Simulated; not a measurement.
**Taking charge from the 3d level of Ni²⁺ in fractions**

Aim: follow energy and eigenvalue as charge leaves the 3d level of Ni²⁺ bit by bit, and test Janak's theorem, Slater's transition state and the straight-line condition.

Program: a radial shooting solver on a logarithmic mesh, Libxc functionals. Level of theory: Dirac Kohn-Sham, PBE, spin-unpolarised, spherical densities, point nucleus. These are calculated values, not measurements, unless marked.

## Step 1: The system

- element: nickel (Z = 28)
- charge: +2
- electrons: 26
- configuration: [Ar] 3d(3/2: 4, 5/2: 4)

A shell typed twice in an input gives the lower j, then the higher j.

## Step 2: Start: [Ar] 3d(3/2: 4, 5/2: 4)

Settings of this run:

```text
Z 28
configuration [Ar] 3d4 3d4
relativity Dirac
functional pbe,pbe
spin unpolarised
j_filling energy
nucleus point
c 137.035999084
```

## Step 3: 0.25 electron removed from 3d

Changes since step 2:

```diff
@@ -1,3 +1,3 @@
 Z 28
-configuration [Ar] 3d4 3d4
+configuration [Ar] 3d4 3d3.75
 relativity Dirac
```

## Step 4: 0.5 electron removed from 3d

Changes since step 3:

```diff
@@ -1,3 +1,3 @@
 Z 28
-configuration [Ar] 3d4 3d3.75
+configuration [Ar] 3d4 3d3.5
 relativity Dirac
```

## Step 5: 0.75 electron removed from 3d

Changes since step 4:

```diff
@@ -1,3 +1,3 @@
 Z 28
-configuration [Ar] 3d4 3d3.5
+configuration [Ar] 3d4 3d3.25
 relativity Dirac
```

## Step 6: 1 electron removed from 3d

Changes since step 5:

```diff
@@ -1,3 +1,3 @@
 Z 28
-configuration [Ar] 3d4 3d3.25
+configuration [Ar] 3d4 3d3
 relativity Dirac
```

**Question.** What will these runs give? Wanted: for each run, removed; E − E(0); eigenvalue; E minus straight line.

As calculated:

```
removed (e)  E − E(0) (eV)  eigenvalue (eV)  E minus straight line (eV)
          0          0.000          -28.246                       0.000
       0.25          7.606          -32.634                      -1.728
        0.5         16.333          -37.215                      -2.336
       0.75         26.228          -41.979                      -1.774
          1         37.337          -46.919                       0.000
```

In words: Removing the whole electron costs 37.337 eV, against 28.246 eV from minus the starting eigenvalue. Slater's transition state, half an electron removed, gives 37.215 eV. The trapezoid integral of minus the eigenvalue gives 37.353 eV over the range, against 37.337 eV from the energies (Janak's theorem). The eigenvalue moves by 18.7 eV per electron. E bends below the straight line by 2.34 eV at 0.5 electron removed: the delocalisation error of the functional. NIST lists 35.19 eV (measured) for the ionisation energy of Ni²⁺.

**Sources of the measured values.**

From NIST: ionisation energy of Ni²⁺ 35.187 ± 0.019 eV.

Timing: 5 timed runs behind this needed 0.1 to 0.11 s of wall time each (median 0.1 s), on one thread (processor not recorded).
